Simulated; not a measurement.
# BiTe: what changed settings do

Aim: change settings of a sound input for BiTe at random, sound and unsound, see how each run ends, and step back from each failure until it runs.

Program: an electronic-structure code. Level of theory: DFT PBE, scalar-relativistic, plane waves, PAW for the reference; the trials change it, as their inputs show. These are calculated values, not measurements.

7 further runs of the same task are left out: 3 that didn't finish, 4 set aside as unsound or not needed.

### Step 1. The starting structure

It takes space group R-3m (No. 166, trigonal). Conventional cell: a = 4.845 Å, b = 4.845 Å, c = 9.952 Å, α = 90.00°, β = 90.00°, γ = 120.00°. Bi (site symmetry -3m) has 6 Te at 3.25 Å as nearest neighbours. Te (site symmetry -3m) has 6 Bi at 3.25 Å as nearest neighbours.

As a file:

```cif
data_structure
_symmetry_space_group_name_H-M 'P 1'
_symmetry_Int_Tables_number 1
_cell_length_a 4.3394
_cell_length_b 4.3394
_cell_length_c 4.3394
_cell_angle_alpha 67.877
_cell_angle_beta 67.877
_cell_angle_gamma 67.877
_cell_volume 67.45
loop_
_atom_site_label
_atom_site_type_symbol
_atom_site_fract_x
_atom_site_fract_y
_atom_site_fract_z
_atom_site_occupancy
Bi1 Bi 0.50000 0.50000 0.50000 1
Te1 Te 0.00000 0.00000 0.00000 1
```

The structure comes from the Materials Project (structure only); it is used as listed.

### Step 2. The reference run

input.yaml

```yaml
crystal:
  lattice:
    - [2.4227077728, 1.3987509848, 3.3172919545]
    - [-2.4227077728, 1.3987509848, 3.3172919545]
    - [0.0, -2.7975019696, 3.3172919545]
  atoms:
    - { symbol: Bi, position: [0.5, 0.5, 0.5] }
    - { symbol: Te, position: [0.0, 0.0, 0.0] }
basis:
  ecutwfc: 420
kpoints:
  mp_grid: { grid: [6, 6, 6] }
hamiltonian:
  xc: pbe
scf:
  occupations: { method: gaussian, width: 0.1 }
output:
  forces: true
  stress: true
  eigenvalues: true
```

Started as:

```
$ dft run input.yaml --threads 1 --pin off --max-ram 1331MiB --backend cpu --events-out ev --progress --plain --runs-dir out
```

Log, shortened:

```text
Warning: RAYON_NUM_THREADS=1 ignored (pool sized by the plan → 1); use --threads N
[...]
Pseudopotentials: kind: paw
Pseudopotential: Bi, paw, valence charge 15, recommended cutoff 420 eV (normal), Bi.paw
Pseudopotential: Te, paw, valence charge 16, recommended cutoff 420 eV (normal), Te.paw
Functional definition: PBE
[...]
Crystal: 2 atoms, lattice volume = 67.449 Å³
Basis set: ecut = 420 eV, 1307 PW (Γ), exchange–correlation on 60×60×60 points (8 copies of the dense FFT grid, shifted against one another)
Bands: 20, of which v1, the nominal top of the filled ones, is band 16 counted from 1 (15 counted from 0)
Symmetry: 12 space group operations
Space group: R-3m (ITA 166), of the structure as read, at distance tolerance 4.1e-5 Å
k-points: 32 of 216
[...]
SCF iter   1: F=—  HF=-19376.664989 eV  |F-HF|=—  |Δ(HF+E_count)|=         —  Δρ=7.67e-4  dr2=6.64e-4  ethr=1.77e-3  ⟨swp⟩=6.3  Hψ=3263  notcnv=0
[...]
SCF iter   6: F=-19376.663065 eV  HF=-19376.663065 eV  |F-HF|=2.82e-8  |Δ(HF+E_count)|=   1.01e-7  Δρ=8.32e-6  dr2=3.97e-8  ethr=3.23e-10  ⟨swp⟩=8.5  Hψ=3521  notcnv=0
[...]
SCF converged after 6 iterations
Free energy (F): -19376.663065 eV
[...]
E sigma→0 (E₀):  -19376.660115 eV
Entropy (-TS):   -0.005901 eV (-2.950 meV/atom)
Fermi energy:    9.825392 eV
[...]
--- Forces (eV/Å), atoms counted from 1 ---
  atom   1  Bi     0.00000000     0.00000000    -0.00000000
  atom   2  Te     0.00000000    -0.00000000    -0.00000000
[...]
--- Stress (GPa, compression-positive) ---
        0.010357       0.000000      -0.000000
        0.000000       0.010357       0.000000
       -0.000000       0.000000      -0.232017
  P = ⅓ Tr σ = -0.0704 GPa (-0.704 kbar)
--- Band table (eV; the first three rows and the last of 32) ---
  k-point 0: bands = ["-27.3779", "-27.3779", "-27.3396", "-27.3396", "-27.3242", "-13.3792", "-13.3792", "-13.3651", "-13.3651", "-13.3500", "-3.6237", "1.5881", "6.9413", "6.9413", "8.2436", "11.7340", "12.3643", "12.3643", "13.9419", "13.9419"]
[...]
```

It took 5.2 s on 1 thread of an x86-64 CPU, shared host; peak memory 0.36 GiB.

Read-out: -9688.3301 eV/atom at zero smearing, pressure -0.07 GPa and no gap on the mesh.

These settings were drawn at random to show what each does; none of the numbers is a converged property of the crystal. Energies are extrapolated to zero smearing. Many trials also carry a cap on SCF cycles, which stays when other changes are undone.

### Step 3. Trial 1

Edit input.yaml of step 2 so:

```diff
@@ -13,3 +13,3 @@
 hamiltonian:
-  xc: pbe
+  xc: pw92
 scf:
```

Started as:

```
$ dft run input.yaml --threads 1 --pin off --max-ram 1331MiB --backend cpu --events-out ev --progress --plain --runs-dir out
```

Log, shortened:

```text
Warning: RAYON_NUM_THREADS=1 ignored (pool sized by the plan → 1); use --threads N
[...]
Pseudopotentials: kind: paw
Pseudopotential: Bi, paw, valence charge 15, recommended cutoff 420 eV (normal), Bi.paw
Pseudopotential: Te, paw, valence charge 16, recommended cutoff 420 eV (normal), Te.paw
Functional definition: SPW92
[...]
Crystal: 2 atoms, lattice volume = 67.449 Å³
Basis set: ecut = 420 eV, 1307 PW (Γ)
Bands: 20, of which v1, the nominal top of the filled ones, is band 16 counted from 1 (15 counted from 0)
Symmetry: 12 space group operations
Space group: R-3m (ITA 166), of the structure as read, at distance tolerance 4.1e-5 Å
k-points: 32 of 216
[...]
SCF iter   1: F=—  HF=-18913.183801 eV  |F-HF|=—  |Δ(HF+E_count)|=         —  Δρ=3.93e-3  dr2=6.45e-3  ethr=1.77e-3  ⟨swp⟩=6.3  Hψ=3274  notcnv=0
[...]
SCF iter   6: F=-18913.179595 eV  HF=-18913.179595 eV  |F-HF|=1.60e-8  |Δ(HF+E_count)|=   5.39e-7  Δρ=8.38e-6  dr2=9.16e-8  ethr=3.23e-10  ⟨swp⟩=6.7  Hψ=3836  notcnv=0
[...]
SCF converged after 6 iterations
Free energy (F): -18913.179595 eV
[...]
E sigma→0 (E₀):  -18913.176615 eV
Entropy (-TS):   -0.005960 eV (-2.980 meV/atom)
Fermi energy:    9.462458 eV
[...]
--- Forces (eV/Å), atoms counted from 1 ---
  atom   1  Bi     0.00000000     0.00000000     0.00000000
  atom   2  Te     0.00000000     0.00000000     0.00000000
[...]
--- Stress (GPa, compression-positive) ---
       -3.771131      -0.000000      -0.000000
       -0.000000      -3.771131      -0.000000
       -0.000000       0.000000      -3.370332
  P = ⅓ Tr σ = -3.6375 GPa (-36.375 kbar)
--- Band table (eV; the first three rows and the last of 32) ---
  k-point 0: bands = ["-27.5927", "-27.5927", "-27.5564", "-27.5564", "-27.5408", "-13.5693", "-13.5693", "-13.5583", "-13.5583", "-13.5409", "-4.0093", "1.1239", "6.6207", "6.6207", "7.9269", "11.3599", "11.9771", "11.9771", "13.6494", "13.6494"]
[...]
```

It took 5.2 s on 1 thread of an x86-64 CPU, shared host; peak memory 0.36 GiB.

The run converges in 6 SCF iterations on 32 irreducible k-points: pressure -3.64 GPa, no gap on the mesh.

### Step 4. Trial 2

Edit input.yaml of step 2 so:

```diff
@@ -10,2 +10,3 @@
   ecutwfc: 420
+  ecutrho_ratio: 3
 kpoints:
```

Started as:

```
$ dft run input.yaml --threads 1 --pin off --max-ram 1331MiB --backend cpu --events-out ev --progress --plain --runs-dir out
```

Log, shortened:

```text
Warning: basis.ecutrho_ratio = 3 (ecutrho = 1260 eV) is below the records' recommended 1680 eV
settings of this run that can trade accuracy for cost: basis.ecutrho_ratio < 4. Do not mix this run's numbers with those of runs without the same settings; the input reference describes each key
Warning: RAYON_NUM_THREADS=1 ignored (pool sized by the plan → 1); use --threads N
[...]
Pseudopotentials: kind: paw
Pseudopotential: Bi, paw, valence charge 15, recommended cutoff 420 eV (normal), Bi.paw
Pseudopotential: Te, paw, valence charge 16, recommended cutoff 420 eV (normal), Te.paw
Functional definition: PBE
[...]
Crystal: 2 atoms, lattice volume = 67.449 Å³
Basis set: ecut = 420 eV, 1307 PW (Γ), exchange–correlation on 60×60×60 points (8 copies of the dense FFT grid, shifted against one another)
Bands: 20, of which v1, the nominal top of the filled ones, is band 16 counted from 1 (15 counted from 0)
Symmetry: 12 space group operations
[...]
SCF converged after 6 iterations
Free energy (F): -19376.663127 eV
[...]
E sigma→0 (E₀):  -19376.660177 eV
Entropy (-TS):   -0.005901 eV (-2.950 meV/atom)
Fermi energy:    9.825392 eV
[...]
--- Forces (eV/Å), atoms counted from 1 ---
  atom   1  Bi     0.00000000    -0.00000000    -0.00000000
  atom   2  Te     0.00000000     0.00000000     0.00000000
[...]
--- Stress (GPa, compression-positive) ---
        0.010577      -0.000000      -0.000000
        0.000000       0.010577      -0.000000
       -0.000000       0.000000      -0.231769
  P = ⅓ Tr σ = -0.0702 GPa (-0.702 kbar)
--- Band table (eV; the first three rows and the last of 32) ---
  k-point 0: bands = ["-27.3779", "-27.3779", "-27.3396", "-27.3396", "-27.3242", "-13.3793", "-13.3793", "-13.3651", "-13.3651", "-13.3500", "-3.6237", "1.5881", "6.9413", "6.9413", "8.2436", "11.7340", "12.3643", "12.3643", "13.9419", "13.9419"]
[...]
settings of this run that can trade accuracy for cost: basis.ecutrho_ratio < 4. Do not mix this run's numbers with those of runs without the same settings; the input reference describes each key
```

Wall time 7.2 s (1 thread of an x86-64 CPU, shared host); peak memory 0.37 GiB.

The run converges in 6 SCF iterations on 32 irreducible k-points: energy 0.03 meV per atom below the reference, pressure -0.07 GPa, no gap on the mesh. It warns that the density cutoff lies under the recommended one.

### Step 5. Trial 3

Edit input.yaml of step 2 so:

```diff
@@ -2,5 +2,5 @@
   lattice:
-    - [2.4227077728, 1.3987509848, 3.3172919545]
-    - [-2.4227077728, 1.3987509848, 3.3172919545]
-    - [0.0, -2.7975019696, 3.3172919545]
+    - [2.5528756048, 1.4739034176, 3.4955242228]
+    - [-2.5528756048, 1.4739034176, 3.4955242228]
+    - [0.0, -2.9478068353, 3.4955242228]
   atoms:
```

Started as:

```
$ dft run input.yaml --threads 1 --pin off --max-ram 1331MiB --backend cpu --events-out ev --progress --plain --runs-dir out
```

Log, shortened:

```text
[...]
SCF converged after 6 iterations
Free energy (F): -19376.441969 eV
[...]
E sigma→0 (E₀):  -19376.438197 eV
Entropy (-TS):   -0.007543 eV (-3.771 meV/atom)
Fermi energy:    7.601988 eV
[...]
--- Forces (eV/Å), atoms counted from 1 ---
  atom   1  Bi    -0.00000000     0.00000000     0.00000000
  atom   2  Te    -0.00000000    -0.00000000     0.00000000
[...]
--- Stress (GPa, compression-positive) ---
       -5.781092      -0.000000      -0.000000
       -0.000000      -5.781092      -0.000000
       -0.000000      -0.000000      -4.224939
  P = ⅓ Tr σ = -5.2624 GPa (-52.624 kbar)
--- Band table (eV; the first three rows and the last of 32) ---
  k-point 0: bands = ["-29.3487", "-29.3487", "-29.3111", "-29.3111", "-29.2985", "-15.5766", "-15.5766", "-15.5665", "-15.5665", "-15.5626", "-4.8861", "-1.1062", "5.1744", "5.1744", "6.2566", "9.1626", "9.7377", "9.7377", "12.0121", "12.0121"]
[...]
```

It took 5.9 s on 1 thread of an x86-64 CPU, shared host; peak memory 0.38 GiB.

The run converges in 6 SCF iterations on 32 irreducible k-points: energy 111 meV per atom above the reference, pressure -5.26 GPa, no gap on the mesh.

### Step 6. Trial 4

input.yaml

```yaml
crystal:
  lattice:
    - [2.4227077728, 1.3987509848, 3.3172919545]
    - [-2.4227077728, 1.3987509848, 3.3172919545]
    - [0.0, -2.7975019696, 3.3172919545]
  atoms:
    - { symbol: Bi, position: [0.5103190324, 0.4896809676, 0.5] }
    - { symbol: Te, position: [0.0, 0.0, 0.0] }
basis:
  ecutwfc: 420
kpoints:
  mp_grid: { grid: [3, 3, 3] }
hamiltonian:
  xc: pbesol
scf:
  occupations: { method: gaussian, width: 0.0025 }
  mixing: { beta: 0.42, ndim: 12, preconditioner: ldos }
  max_iter: 74
output:
  forces: true
  stress: true
  eigenvalues: true
```

Started as:

```
$ dft run input.yaml --threads 1 --pin off --max-ram 1331MiB --backend cpu --events-out ev --progress --plain --runs-dir out
```

Log, shortened:

```text
[...]
SCF converged after 12 iterations
Free energy (F): -19143.607534 eV
[...]
E sigma→0 (E₀):  -19143.607430 eV
Entropy (-TS):   -0.000207 eV (-0.104 meV/atom)
Fermi energy:    9.875408 eV
[...]
--- Forces (eV/Å), atoms counted from 1 ---
  atom   1  Bi    -0.07082933    -0.00000000    -0.00000000
  atom   2  Te     0.07083288     0.00000000     0.00000000
[...]
--- Stress (GPa, compression-positive) ---
       -3.253050      -0.000000      -0.000000
       -0.000000      -2.629112       0.072471
       -0.000000       0.072471      -1.531889
  P = ⅓ Tr σ = -2.4714 GPa (-24.714 kbar)
--- Band table (eV; the first three rows and the last of 10) ---
  k-point 0: bands = ["-27.4837", "-27.4835", "-27.4443", "-27.4393", "-27.4234", "-13.4857", "-13.4852", "-13.4594", "-13.4464", "-13.4284", "-3.8112", "1.3973", "6.7734", "6.7820", "8.0881", "11.5808", "12.1566", "12.1680", "13.7460", "13.7550"]
[...]
```

Wall time 4.7 s (1 thread of an x86-64 CPU, shared host); peak memory 0.33 GiB.

The run converges in 12 SCF iterations on 10 irreducible k-points: pressure -2.47 GPa, largest force 0.071 eV/Å, no gap on the mesh.

(Continued in part 2 of 2.)
